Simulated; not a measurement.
# Molecular dynamics of In₈P₈CO

input.yaml

```yaml
accuracy: low
crystal:
  lattice:
    - [8.075159, 0.0, 0.0]
    - [4.03758, 6.993293, 0.0]
    - [0.0, 0.0, 19.945005]
  atoms:
    - { symbol: In, position: [0.0, 0.0, 0.0501379] }
    - { symbol: P, position: [0.3333333, 0.8333333, 0.1327819] }
    - { symbol: In, position: [0.0, 0.5, 0.0501379] }
    - { symbol: P, position: [0.3333333, 0.3333333, 0.1327819] }
    - { symbol: In, position: [0.5, 0.0, 0.0501379] }
    - { symbol: P, position: [0.8333333, 0.8333333, 0.1327819] }
    - { symbol: In, position: [0.5, 0.5, 0.0501379] }
    - { symbol: P, position: [0.8333333, 0.3333333, 0.1327819] }
    - { symbol: In, position: [0.6666667, 0.6666667, 0.2154259] }
    - { symbol: P, position: [0.0, 0.5, 0.2980699] }
    - { symbol: In, position: [0.6666667, 0.1666667, 0.2154259] }
    - { symbol: P, position: [0.0, 0.0, 0.2980699] }
    - { symbol: In, position: [0.1666667, 0.6666667, 0.2154259] }
    - { symbol: P, position: [0.5, 0.5, 0.2980699] }
    - { symbol: In, position: [0.1666667, 0.1666667, 0.2154259] }
    - { symbol: P, position: [0.5, 0.0, 0.2980699] }
    - { symbol: C, position: [-0.0081733, -0.000899, 0.5005912] }
    - { symbol: O, position: [-0.0081733, -0.000899, 0.5587512] }
basis:
  ecutwfc: 420.0
kpoints:
  mp_grid: { grid: [2, 2, 1] }
hamiltonian:
  xc: pbesol
  pseudopotentials: { kind: paw, paw: { folder: soft_1 } }
scf:
  occupations: { method: fermi_dirac, width: 0.1 }
  lower_state_search: "off"
md:
  timestep: 1
  n_steps: 230
  ensemble: nve
  initial_velocities: zero
  seed: 257299
  initial_site_velocities:
    - { site: 16, velocity: [0.0, 0.0, -0.032147] }
    - { site: 17, velocity: [0.0, 0.0, -0.032147] }
  constraints: [{ sites: [0, 2, 4, 6] }]
```

Command:

```bash
$ dft run input.yaml --threads 2 --pin off --max-ram 5120MiB --backend cpu --events-out ev --progress --plain --runs-dir out
```

It starts from an unrelaxed structure (largest force component 2.76 eV/Å).

Output, in part (step lines):

```
md step     0: t =     0.00 fs  T =   828.9 K  F+E_penalty+E_count = -50919.82994435 eV  E_kin = 1.500040 eV  conserved = -50918.32990477 eV  (14 SCF iters)
md step     1: t =     1.00 fs  T =   832.1 K  F+E_penalty+E_count = -50919.83590233 eV  E_kin = 1.505822 eV  conserved = -50918.33008041 eV  (8 SCF iters)
md step     2: t =     2.00 fs  T =   840.3 K  F+E_penalty+E_count = -50919.85122202 eV  E_kin = 1.520685 eV  conserved = -50918.33053659 eV  (8 SCF iters)
md step     3: t =     3.00 fs  T =   849.8 K  F+E_penalty+E_count = -50919.86884587 eV  E_kin = 1.537782 eV  conserved = -50918.33106349 eV  (8 SCF iters)
md step     4: t =     4.00 fs  T =   856.2 K  F+E_penalty+E_count = -50919.88079127 eV  E_kin = 1.549430 eV  conserved = -50918.33136101 eV  (8 SCF iters)
md step     5: t =     5.00 fs  T =   857.4 K  F+E_penalty+E_count = -50919.88282069 eV  E_kin = 1.551635 eV  conserved = -50918.33118619 eV  (4 SCF iters)
md step     6: t =     6.00 fs  T =   855.1 K  F+E_penalty+E_count = -50919.87799673 eV  E_kin = 1.547420 eV  conserved = -50918.33057676 eV  (4 SCF iters)
md step     7: t =     7.00 fs  T =   854.2 K  F+E_penalty+E_count = -50919.87581895 eV  E_kin = 1.545872 eV  conserved = -50918.32994669 eV  (4 SCF iters)
[... lines left out ...]
md step   229: t =   229.00 fs  T =  1028.6 K  F+E_penalty+E_count = -50920.19171135 eV  E_kin = 1.861338 eV  conserved = -50918.33037362 eV  (3 SCF iters)
md step   230: t =   230.00 fs  T =  1073.8 K  F+E_penalty+E_count = -50920.27319170 eV  E_kin = 1.943105 eV  conserved = -50918.33008621 eV  (8 SCF iters)
```

The steps, from the saved trajectory:

| time (fs) | T (K) | potential energy less start (eV) | conserved less start (meV/atom) |
| --- | --- | --- | --- |
| 0.0 | 829 | 0.000 | 0.00 |
| 7.0 | 854 | -0.046 | 0.00 |
| 14.0 | 926 | -0.177 | -0.02 |
| 21.0 | 1040 | -0.383 | -0.06 |
| 28.0 | 1178 | -0.633 | -0.06 |
| 35.0 | 1332 | -0.912 | -0.09 |
| 42.0 | 1483 | -1.186 | -0.09 |
| 49.0 | 1621 | -1.434 | -0.07 |
| 56.0 | 1740 | -1.651 | -0.06 |
| 63.0 | 1840 | -1.830 | -0.03 |
| 70.0 | 1946 | -2.022 | -0.01 |
| 77.0 | 2082 | -2.267 | -0.01 |
| 84.0 | 2249 | -2.569 | -0.01 |
| 91.0 | 2416 | -2.872 | -0.04 |
| 98.0 | 2557 | -3.129 | -0.07 |
| 105.0 | 2663 | -3.321 | -0.08 |
| 112.0 | 2753 | -3.484 | -0.07 |
| 119.0 | 2821 | -3.606 | -0.08 |
| 126.0 | 2756 | -3.487 | -0.03 |
| 133.0 | 2752 | -3.481 | 0.00 |
| 140.0 | 2738 | -3.455 | -0.02 |
| 147.0 | 2851 | -3.660 | -0.06 |
| 154.0 | 2934 | -3.812 | -0.08 |
| 161.0 | 3022 | -3.971 | -0.09 |
| 168.0 | 3125 | -4.156 | -0.09 |
| 175.0 | 3194 | -4.280 | -0.07 |
| 182.0 | 3142 | -4.188 | -0.07 |
| 189.0 | 2727 | -3.435 | -0.07 |
| 196.0 | 2140 | -2.374 | -0.06 |
| 203.0 | 1477 | -1.174 | -0.06 |
| 210.0 | 998 | -0.308 | -0.06 |
| 217.0 | 783 | 0.083 | -0.06 |
| 224.0 | 814 | 0.026 | -0.03 |

The run went to its last step. The conserved energy stayed within 0.15 meV per atom of its start (net change -0.01 meV per atom), so the integration is sound. A run of 0.23 ps of so small a system gives no equilibrium averages. Limits of this set-up: coarse k mesh, slab without dipole correction, no dispersion correction for a molecule that may bind weakly, PAW files made for another functional, low accuracy level.

Mean squared displacements from the first frame to the last: In 0.02 Å², P 5.84 Å², C 10.87 Å², O 18.14 Å².

Last frame:

```xyz
18
Lattice="8.0752 0.0000 0.0000 4.0376 6.9933 0.0000 0.0000 0.0000 19.9450" Properties=species:S:1:pos:R:3
In 0.000 0.000 1.000
P 6.010 5.849 -0.607
In 2.019 3.497 1.000
P 4.043 2.332 -0.301
In 4.038 0.000 1.000
P 10.123 5.847 -0.587
In 6.056 3.497 1.000
P 8.068 2.288 -0.592
In 8.077 4.661 4.068
P 2.058 3.506 5.261
In 6.074 1.163 4.098
P 0.118 0.014 3.727
In 4.054 4.637 4.102
P 6.045 3.475 5.227
In 2.097 1.214 4.098
P 4.048 0.037 5.228
C -0.119 -0.013 6.688
O -1.178 -0.173 7.035
```

Run time: 35 min on 2 threads of Intel(R) Xeon(R) Platinum 8488C (Sapphire Rapids) (shared host), peak memory 1.9 GiB.
